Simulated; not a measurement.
# C₂H₆AlN: single points with varied inputs

How do the results and run time of C₂H₆AlN respond when the settings are drawn wide?

Method: the settings change from run to run; program: unnamed code, Gaussian basis.

## 1. The molecule

The geometry comes from an earlier relaxation with PBE0-D4 in a triple-zeta def2 set; it is a stationary point, not always the lowest conformer.

10 atoms, charge 0, spin multiplicity 1.

Atoms are counted from 1 here; the program's logs count them from 0.

Bond lengths: C1–Al2 1.942 Å, C1–H5 1.095 Å, C1–H6 1.092 Å, C1–H7 1.095 Å, Al2–C3 1.985 Å, Al2–H8 1.593 Å, C3–N4 1.278 Å, C3–H9 1.104 Å, N4–H10 1.025 Å. Angles: Al2–C1–H5 111.2°, Al2–C1–H6 111.0°, Al2–C1–H7 111.3°, H5–C1–H6 108.4°, H5–C1–H7 106.4°, H6–C1–H7 108.4°, C1–Al2–C3 118.8°, C1–Al2–H8 122.8°, C3–Al2–H8 118.4°, Al2–C3–N4 115.1°, Al2–C3–H9 124.7°, N4–C3–H9 120.2°, C3–N4–H10 112.2°.

As a file:

```csv
atom,x (Å),y (Å),z (Å)
C1,-1.5271,0.6477,-0.5479
Al2,-0.1316,-0.6999,-0.6439
C3,1.4375,-0.5399,0.5612
N4,1.4114,0.4614,1.3542
H5,-1.6489,1.1600,-1.5082
H6,-1.2978,1.3951,0.2144
H7,-2.4976,0.1988,-0.3124
H8,-0.1920,-1.9332,-1.6508
H9,2.2895,-1.2415,0.5798
H10,2.2399,0.5001,1.9567
```

## 2. BLYP/def2-mTZVP

Set apart from the defaults: a grid of angular degree 47, high accuracy.

Contents of in.yaml:

```yaml
crystal:
  periodic: [false, false, false]
  atoms:
    - {symbol: C, position_ang: [-1.527074, 0.647733, -0.547940]}
    - {symbol: Al, position_ang: [-0.131593, -0.699881, -0.643920]}
    - {symbol: C, position_ang: [1.437488, -0.539867, 0.561175]}
    - {symbol: N, position_ang: [1.411391, 0.461439, 1.354167]}
    - {symbol: H, position_ang: [-1.648930, 1.159983, -1.508242]}
    - {symbol: H, position_ang: [-1.297838, 1.395104, 0.214443]}
    - {symbol: H, position_ang: [-2.497631, 0.198825, -0.312357]}
    - {symbol: H, position_ang: [-0.192017, -1.933184, -1.650752]}
    - {symbol: H, position_ang: [2.289513, -1.241491, 0.579756]}
    - {symbol: H, position_ang: [2.239891, 0.500140, 1.956672]}
basis:
  gaussian: {orbitals: def2-mTZVP, final_grid: {core_spheres: 20, valence_spheres: 16, degree: 47}}
hamiltonian: {xc: {name: BLYP}}
accuracy: high
```

On the command line:

```sh
$ dft run in.yaml --threads 2 --pin off --events-out ev --progress --plain --max-ram 4352MiB
```

Log:

```text
Functional definition: BLYP
  name "BLYP"
  cite "Becke, Phys. Rev. A 38, 3098 (1988) doi:10.1103/PhysRevA.38.3098"
  cite "Lee, Yang & Parr, Phys. Rev. B 37, 785 (1988) doi:10.1103/PhysRevB.37.785"
  parameter beta = 0.0042
  parameter a = 0.04918
  parameter b = 0.132
  parameter c = 0.2533
  parameter d = 0.349
  exchange = b88_x(beta = beta)
  correlation = lyp_c(a = a, b = b, c = c, d = d)
2047 factors; integrals over basis functions are off by at most 3.9e-9 eV
mean field evaluation 1: about -10238.7522 eV, gradient 9.1e1 eV
mean field evaluation 2: about -10153.6826 eV, gradient 1.7e2 eV
mean field evaluation 4: about -10256.6381 eV, gradient 1.5e1 eV
mean field evaluation 8: about -10257.3635 eV, gradient 6.4e-1 eV
mean field evaluation 16: about -10257.3596 eV, gradient 2.6e-5 eV
mean field -10257.35955732 eV, -376.9510110433 hartree, gradient 1.4e-8 eV, S^2 0.000000; 0 other end points of the search recorded, 0 dependent functions left out
reference -10257.35961998 eV, -376.9510133462 hartree; 19, 19 occupied and 78, 78 virtual orbitals, 2047 factors
Total energy: -10257.35961998 eV, -376.9510133462 hartree
```

Run time: 2.7 s. Hardware: 2 threads of Arm Neoverse V2, shared host.

## 3. wPBEh/def2-SVPD

Set apart from the defaults: atoms shaken by 0.15 Å, a point charge of 0.50 e beside it, the search for lower states set to full.

Contents of in.yaml:

```yaml
crystal:
  periodic: [false, false, false]
  atoms:
    - {symbol: C, position_ang: [-1.513010, 0.775930, -0.844663]}
    - {symbol: Al, position_ang: [-0.053161, -0.655914, -0.605785]}
    - {symbol: C, position_ang: [1.394461, -0.852644, 0.596825]}
    - {symbol: N, position_ang: [1.489109, 0.449703, 1.305167]}
    - {symbol: H, position_ang: [-1.837216, 1.084123, -1.714060]}
    - {symbol: H, position_ang: [-1.471461, 1.227821, 0.236239]}
    - {symbol: H, position_ang: [-2.514277, 0.008355, -0.313289]}
    - {symbol: H, position_ang: [-0.243535, -1.897944, -1.779356]}
    - {symbol: H, position_ang: [2.715221, -1.109726, 0.354101]}
    - {symbol: H, position_ang: [2.325462, 0.479075, 2.016559]}
basis:
  gaussian: {orbitals: def2-SVPD, point_charges: [{charge: 0.50, position_ang: [5.762, 0.476, 0.035]}]}
hamiltonian: {xc: {name: wPBEh}}
scf: {lower_state_search: full}
```

Launched as before.

Log:

```text
Functional definition: wPBEh
  name "wPBEh"
  cite "Heyd, Scuseria & Ernzerhof, J. Chem. Phys. 118, 8207 (2003) doi:10.1063/1.1564060"
  cite "Krukau, Vydrov, Izmaylov & Scuseria, J. Chem. Phys. 125, 224106 (2006) doi:10.1063/1.2404663"
  cite "Heyd & Scuseria, J. Chem. Phys. 120, 7274 (2004) doi:10.1063/1.1668634"
  cite "Ernzerhof & Perdew, J. Chem. Phys. 109, 3313 (1998) doi:10.1063/1.476928"
  cite "Perdew, Burke & Ernzerhof, Phys. Rev. Lett. 77, 3865 (1996) doi:10.1103/PhysRevLett.77.3865"
  parent pbe
  parameter a = 0.25
  parameter omega = 0.11/bohr
  exchange = wpbe_x - a*pbe_x_sr(omega) + a*exact_x_sr(omega)
  correlation = pbe_c
1142 factors; their error is unknown
172 factors; integrals over basis functions are off by at most 3.9e-7 eV
mean field evaluation 1: about -10233.7580 eV, gradient 5.6e1 eV
mean field evaluation 2: about -10217.2988 eV, gradient 9.0e1 eV
mean field evaluation 4: about -10241.6190 eV, gradient 8.6e0 eV
mean field evaluation 8: about -10241.8213 eV, gradient 1.8e-1 eV
mean field evaluation 16: about -10241.8575 eV, gradient 1.0e-4 eV
mean field -10241.85750810 eV, -376.3813212424 hartree, gradient 2.0e-5 eV, S^2 0.000000; 0 other end points of the search recorded, 0 dependent functions left out
reference -10241.85756545 eV, -376.3813233498 hartree; 19, 19 occupied and 113, 113 virtual orbitals, 1142 factors
Total energy: -10241.85756545 eV, -376.3813233498 hartree
```

Run time: 2.1 s. Hardware: 2 threads of Arm Neoverse V2, shared host.

## 4. CAM-B3LYP/def2-mTZVPP

Contents of in.yaml:

```yaml
crystal:
  periodic: [false, false, false]
  atoms:
    - {symbol: C, position_ang: [-1.527074, 0.647733, -0.547940]}
    - {symbol: Al, position_ang: [-0.131593, -0.699881, -0.643920]}
    - {symbol: C, position_ang: [1.437488, -0.539867, 0.561175]}
    - {symbol: N, position_ang: [1.411391, 0.461439, 1.354167]}
    - {symbol: H, position_ang: [-1.648930, 1.159983, -1.508242]}
    - {symbol: H, position_ang: [-1.297838, 1.395104, 0.214443]}
    - {symbol: H, position_ang: [-2.497631, 0.198825, -0.312357]}
    - {symbol: H, position_ang: [-0.192017, -1.933184, -1.650752]}
    - {symbol: H, position_ang: [2.289513, -1.241491, 0.579756]}
    - {symbol: H, position_ang: [2.239891, 0.500140, 1.956672]}
basis:
  gaussian: {orbitals: def2-mTZVPP}
hamiltonian: {xc: {name: CAM-B3LYP}}
```

The command is unchanged.

Log:

```text
Functional definition: CAM-B3LYP
  name "CAM-B3LYP"
  cite "Yanai, Tew & Handy, Chem. Phys. Lett. 393, 51 (2004) doi:10.1016/j.cplett.2004.06.011"
  cite "Iikura, Tsuneda, Yanai & Hirao, J. Chem. Phys. 115, 3540 (2001) doi:10.1063/1.1383587"
  cite "Becke, Phys. Rev. A 38, 3098 (1988) doi:10.1103/PhysRevA.38.3098"
  cite "Lee, Yang & Parr, Phys. Rev. B 37, 785 (1988) doi:10.1103/PhysRevB.37.785"
  cite "Vosko, Wilk & Nusair, Can. J. Phys. 58, 1200 (1980) doi:10.1139/p80-159"
  parameter alpha = 0.19
  parameter beta = 0.46
  parameter omega = 0.33/bohr
  parameter ac = 0.81
  # Exact exchange under (alpha + beta erf(omega r))/r, Becke's under what is left of 1/r.
  exchange = (1 - alpha - beta)*b88_x + beta*b88_x_sr(omega) + alpha*exact_x + beta*exact_x_lr(omega)
  correlation = (1 - ac)*vwn5_c + ac*lyp_c
1118 factors; their error is unknown
306 factors; integrals over basis functions are off by at most 1.1e-5 eV
mean field evaluation 1: about -10249.7497 eV, gradient 5.9e1 eV
mean field evaluation 2: about -10248.4286 eV, gradient 6.3e1 eV
mean field evaluation 4: about -10257.2044 eV, gradient 3.4e0 eV
mean field evaluation 8: about -10257.2284 eV, gradient 5.4e-2 eV
mean field evaluation 16: about -10257.2592 eV, gradient 2.8e-5 eV
mean field -10257.25919213 eV, -376.9473226908 hartree, gradient 2.8e-5 eV, S^2 0.000000; 0 other end points of the search recorded, 0 dependent functions left out
reference -10257.25932299 eV, -376.9473274999 hartree; 19, 19 occupied and 95, 95 virtual orbitals, 1118 factors
Total energy: -10257.25932299 eV, -376.9473274999 hartree
```

Wall time 1.4 s (2 threads of Arm Neoverse V2, shared host).

## 5. PBE-QIDH/cc-pVTZ-DK

This run has density fitting with def2-universal-jkfit.

Changes to in.yaml since step 4:

```diff
@@ -14,3 +14,4 @@
 basis:
-  gaussian: {orbitals: def2-mTZVPP}
-hamiltonian: {xc: {name: CAM-B3LYP}}
+  gaussian: {orbitals: cc-pVTZ-DK, fitting: {mean_field: def2-universal-jkfit}}
+hamiltonian: {xc: {name: PBE-QIDH}}
+output: {forces: true}
```

Launched as before.

Log:

```text
Functional definition: PBE-QIDH
  name "PBE-QIDH"
  cite "Brémond, Sancho-García, Pérez-Jiménez & Adamo, J. Chem. Phys. 141, 031101 (2014) doi:10.1063/1.4890314"
  cite "Perdew, Burke & Ernzerhof, Phys. Rev. Lett. 77, 3865 (1996) doi:10.1103/PhysRevLett.77.3865"
  parameter a = 3^(-1/3)
  parameter c = 1/3
  exchange = (1 - a)*pbe_x + a*exact_x
  correlation = (1 - c)*pbe_c + c*(mp2_os + mp2_ss)
463 factors; integrals over basis functions are off by at most 1.2e0 eV
mean field evaluation 1: about -10251.2918 eV, gradient 4.5e1 eV
mean field evaluation 2: about -10251.2907 eV, gradient 4.5e1 eV
mean field evaluation 4: about -10255.8197 eV, gradient 5.5e0 eV
mean field evaluation 8: about -10255.8910 eV, gradient 8.0e-2 eV
mean field evaluation 16: about -10255.8910 eV, gradient 7.2e-6 eV
mean field -10255.89099190 eV, -376.8970422597 hartree, gradient 7.2e-6 eV, S^2 0.000000; 0 other end points of the search recorded, 0 dependent functions left out
8 core orbitals not correlated: weight in the atoms' cores, before any rotation towards them, 1.000 or more for the frozen orbitals, at most 0.000 for the correlated occupied ones
reference -10255.89100595 eV, -376.8970427759 hartree; 11, 11 occupied and 189, 189 virtual orbitals, 463 factors
second order -19.05405357 eV of doubles, -0.00000000 eV of singles
the calculation of the forces begins
Total energy: -10262.24235713 eV, -377.1304506270 hartree
Relativity: scalar
Atom 0 at    -1.527074     0.647733    -0.547940 Å, force    -0.140049     0.123039    -0.003754 eV/Å
Atom 1 at    -0.131593    -0.699881    -0.643920 Å, force     0.033075    -0.029547     0.002687 eV/Å
Atom 2 at     1.437488    -0.539867     0.561175 Å, force     0.164090    -0.237130    -0.081157 eV/Å
Atom 3 at     1.411391     0.461439     1.354167 Å, force     0.146345     0.104800     0.187568 eV/Å
Atom 4 at    -1.648930     1.159983    -1.508242 Å, force     0.018614    -0.080665     0.166697 eV/Å
Atom 5 at    -1.297838     1.395104     0.214443 Å, force    -0.043506    -0.126702    -0.132753 eV/Å
Atom 6 at    -2.497631     0.198825    -0.312357 Å, force     0.161519     0.081191    -0.035983 eV/Å
Atom 7 at    -0.192017    -1.933184    -1.650752 Å, force     0.005156     0.062751     0.051627 eV/Å
Atom 8 at     2.289513    -1.241491     0.579756 Å, force    -0.153377     0.158507     0.024071 eV/Å
Atom 9 at     2.239891     0.500140     1.956672 Å, force    -0.191868    -0.056244    -0.179005 eV/Å
Dipole moment:     0.175527    -0.150509    -0.004095 e Å
```

Run time: 8 s. Hardware: 2 threads of Arm Neoverse V2, shared host; peak memory 0.52 GiB.

Largest force 0.300 eV/Å, dipole 1.11 D.

## 6. r2SCANh/cc-pVDZ

Options: atoms shaken by 0.03 Å.

Contents of in.yaml:

```yaml
crystal:
  periodic: [false, false, false]
  atoms:
    - {symbol: C, position_ang: [-1.520262, 0.685025, -0.534360]}
    - {symbol: Al, position_ang: [-0.164778, -0.700279, -0.613084]}
    - {symbol: C, position_ang: [1.408251, -0.536274, 0.538773]}
    - {symbol: N, position_ang: [1.413845, 0.450536, 1.385192]}
    - {symbol: H, position_ang: [-1.619322, 1.187629, -1.535955]}
    - {symbol: H, position_ang: [-1.300505, 1.400342, 0.182475]}
    - {symbol: H, position_ang: [-2.511475, 0.171360, -0.342810]}
    - {symbol: H, position_ang: [-0.205783, -1.933090, -1.641192]}
    - {symbol: H, position_ang: [2.342129, -1.213664, 0.575981]}
    - {symbol: H, position_ang: [2.296490, 0.448758, 1.973382]}
basis:
  gaussian: {orbitals: cc-pVDZ}
hamiltonian: {xc: {name: r2SCANh}}
output: {forces: true}
```

Launched as before.

Log:

```text
Functional definition: r2SCANh
  name "r2SCANh"
  cite "Bursch, Neugebauer, Ehlert & Grimme, J. Chem. Phys. 156, 134105 (2022) doi:10.1063/5.0086040"
  cite "Furness, Kaplan, Ning, Perdew & Sun, J. Phys. Chem. Lett. 11, 8208 (2020) doi:10.1021/acs.jpclett.0c02405"
  cite "Furness, Kaplan, Ning, Perdew & Sun, J. Phys. Chem. Lett. 11, 9248 (2020) doi:10.1021/acs.jpclett.0c03077"
  parent r2scan
  parameter a = 0.1
  parameter k0 = 0.174
  parameter k1 = 0.065
  parameter a1 = 4.9479
  exchange = (1 - a)*r2scan_x(k0 = k0, k1 = k1, a1 = a1) + a*exact_x
  correlation = r2scan_c
841 factors; integrals over basis functions are off by at most 9.7e-4 eV
mean field evaluation 1: about -10245.5582 eV, gradient 6.0e1 eV
mean field evaluation 2: about -10237.0651 eV, gradient 8.0e1 eV
mean field evaluation 4: about -10254.2202 eV, gradient 5.9e0 eV
mean field evaluation 8: about -10254.3709 eV, gradient 1.5e-1 eV
mean field evaluation 16: about -10254.3710 eV, gradient 8.5e-5 eV
mean field -10254.37100368 eV, -376.8411837228 hartree, gradient 8.5e-5 eV, S^2 0.000000; 0 other end points of the search recorded, 0 dependent functions left out
the calculation of the forces begins
reference -10254.37101556 eV, -376.8411841597 hartree; 19, 19 occupied and 71, 71 virtual orbitals, 841 factors
Total energy: -10254.37101556 eV, -376.8411841597 hartree
Atom 0 at    -1.520262     0.685025    -0.534360 Å, force    -1.316075    -1.964486    -2.349795 eV/Å
Atom 1 at    -0.164778    -0.700279    -0.613084 Å, force    -0.010587    -0.084472    -0.441757 eV/Å
Atom 2 at     1.408251    -0.536274     0.538773 Å, force     1.954322    -0.055687     1.333393 eV/Å
Atom 3 at     1.413845     0.450536     1.385192 Å, force     0.305997    -0.264271     0.029778 eV/Å
Atom 4 at    -1.619322     1.187629    -1.535955 Å, force     0.012063    -0.326375     0.620014 eV/Å
Atom 5 at    -1.300505     1.400342     0.182475 Å, force     0.334548     1.700549     1.825572 eV/Å
Atom 6 at    -2.511475     0.171360    -0.342810 Å, force     0.701798     0.661434    -0.049280 eV/Å
Atom 7 at    -0.205783    -1.933090    -1.641192 Å, force    -0.077193     0.053464     0.094185 eV/Å
Atom 8 at     2.342129    -1.213664     0.575981 Å, force    -1.057133     0.322818    -0.409069 eV/Å
Atom 9 at     2.296490     0.448758     1.973382 Å, force    -0.847739    -0.042974    -0.653040 eV/Å
Dipole moment:     0.119791    -0.119610     0.011223 e Å
```

Run time: 2.6 s. Hardware: 2 threads of Arm Neoverse V2, shared host.

Largest force 3.334 eV/Å, dipole 0.81 D.

## 7. r2SCAN0/def2-SVP

Options: finite nuclei, D3(BJ) dispersion, high accuracy.

Contents of in.yaml:

```yaml
crystal:
  periodic: [false, false, false]
  atoms:
    - {symbol: C, position_ang: [-1.527074, 0.647733, -0.547940]}
    - {symbol: Al, position_ang: [-0.131593, -0.699881, -0.643920]}
    - {symbol: C, position_ang: [1.437488, -0.539867, 0.561175]}
    - {symbol: N, position_ang: [1.411391, 0.461439, 1.354167]}
    - {symbol: H, position_ang: [-1.648930, 1.159983, -1.508242]}
    - {symbol: H, position_ang: [-1.297838, 1.395104, 0.214443]}
    - {symbol: H, position_ang: [-2.497631, 0.198825, -0.312357]}
    - {symbol: H, position_ang: [-0.192017, -1.933184, -1.650752]}
    - {symbol: H, position_ang: [2.289513, -1.241491, 0.579756]}
    - {symbol: H, position_ang: [2.239891, 0.500140, 1.956672]}
basis:
  gaussian: {orbitals: def2-SVP, nuclear_model: gaussian}
hamiltonian: {xc: {name: r2SCAN0}, dispersion: d3bj}
accuracy: high
```

The command is unchanged.

Log:

```text
Warning: the engine holds no damping parameters fitted to this dispersion correction and functional, so the run takes those fitted to r2scan0 beside the three-body term, which d3bj leaves out (hamiltonian.dispersion, under Limitations)
Functional definition: r2SCAN0
  name "r2SCAN0"
  cite "Bursch, Neugebauer, Ehlert & Grimme, J. Chem. Phys. 156, 134105 (2022) doi:10.1063/5.0086040"
  cite "Furness, Kaplan, Ning, Perdew & Sun, J. Phys. Chem. Lett. 11, 8208 (2020) doi:10.1021/acs.jpclett.0c02405"
  cite "Furness, Kaplan, Ning, Perdew & Sun, J. Phys. Chem. Lett. 11, 9248 (2020) doi:10.1021/acs.jpclett.0c03077"
  parent r2scan
  parameter a = 0.25
  parameter k0 = 0.174
  parameter k1 = 0.065
  parameter a1 = 4.9479
  exchange = (1 - a)*r2scan_x(k0 = k0, k1 = k1, a1 = a1) + a*exact_x
  correlation = r2scan_c
2121 factors; integrals over basis functions are off by at most 1.4e-8 eV
mean field evaluation 1: about -10242.1044 eV, gradient 5.4e1 eV
mean field evaluation 2: about -10239.2904 eV, gradient 6.2e1 eV
mean field evaluation 4: about -10249.1177 eV, gradient 3.2e0 eV
mean field evaluation 8: about -10249.3303 eV, gradient 1.3e-1 eV
mean field evaluation 16: about -10249.3303 eV, gradient 1.9e-5 eV
mean field -10249.33031028 eV, -376.6559416570 hartree, gradient 4.3e-9 eV, S^2 0.000000; 0 other end points of the search recorded, 0 dependent functions left out
reference -10249.33031100 eV, -376.6559416837 hartree; 19, 19 occupied and 71, 71 virtual orbitals, 2121 factors
Total energy: -10249.38623862 eV, -376.6579969857 hartree
```

Run time: 6.5 s. Hardware: 2 threads of Arm Neoverse V2, shared host.

## 8. PBE0/6-31++G**

This run has charge +1, multiplicity 2, restricted open-shell orbitals, D3(BJ) dispersion.

Changes to in.yaml since step 7:

```diff
@@ -14,4 +14,5 @@
 basis:
-  gaussian: {orbitals: def2-SVP, nuclear_model: gaussian}
-hamiltonian: {xc: {name: r2SCAN0}, dispersion: d3bj}
-accuracy: high
+  gaussian: {orbitals: "6-31++G**"}
+total_charge: 1
+magnetization: {spin_polarized: false, initial_magnetization: 1}
+hamiltonian: {xc: {name: PBE0}, dispersion: d3bj}
```

Same command.

Log:

```text
Functional definition: PBE0
  name "PBE0"
  cite "Adamo & Barone, J. Chem. Phys. 110, 6158 (1999) doi:10.1063/1.478522"
  cite "Perdew, Burke & Ernzerhof, Phys. Rev. Lett. 77, 3865 (1996) doi:10.1103/PhysRevLett.77.3865"
  parent pbe
  parameter a = 0.25
  parameter kappa = 0.804
  parameter beta = 0.06672455060314922
  exchange = (1 - a)*pbe_x(kappa = kappa, mu = beta*pi^2/3) + a*exact_x
  correlation = pbe_c(beta = beta)
1234 factors; their error is unknown
mean field evaluation 1: about -10217.3863 eV, gradient 9.3e1 eV
mean field evaluation 2: about -10127.8855 eV, gradient 1.6e2 eV
mean field evaluation 4: about -10239.3001 eV, gradient 2.4e1 eV
mean field evaluation 8: about -10237.9107 eV, gradient 2.3e1 eV
mean field evaluation 16: about -10217.3849 eV, gradient 9.3e1 eV
mean field evaluation 32: about -10240.9511 eV, gradient 3.6e-5 eV
mean field evaluation 64: about -10199.0436 eV, gradient 6.6e1 eV
mean field -10240.95105937 eV, -376.3480098660 hartree, gradient 5.1e-6 eV, S^2 0.750000; 5 other end points of the search recorded, 0 dependent functions left out
reference -10240.95112931 eV, -376.3480124360 hartree; 19, 18 occupied and 97, 98 virtual orbitals, 1234 factors
Total energy: -10241.09961097 eV, -376.3534690367 hartree
```

Wall time 8 s (2 threads of Arm Neoverse V2, shared host).

[end of part 1 of 2]
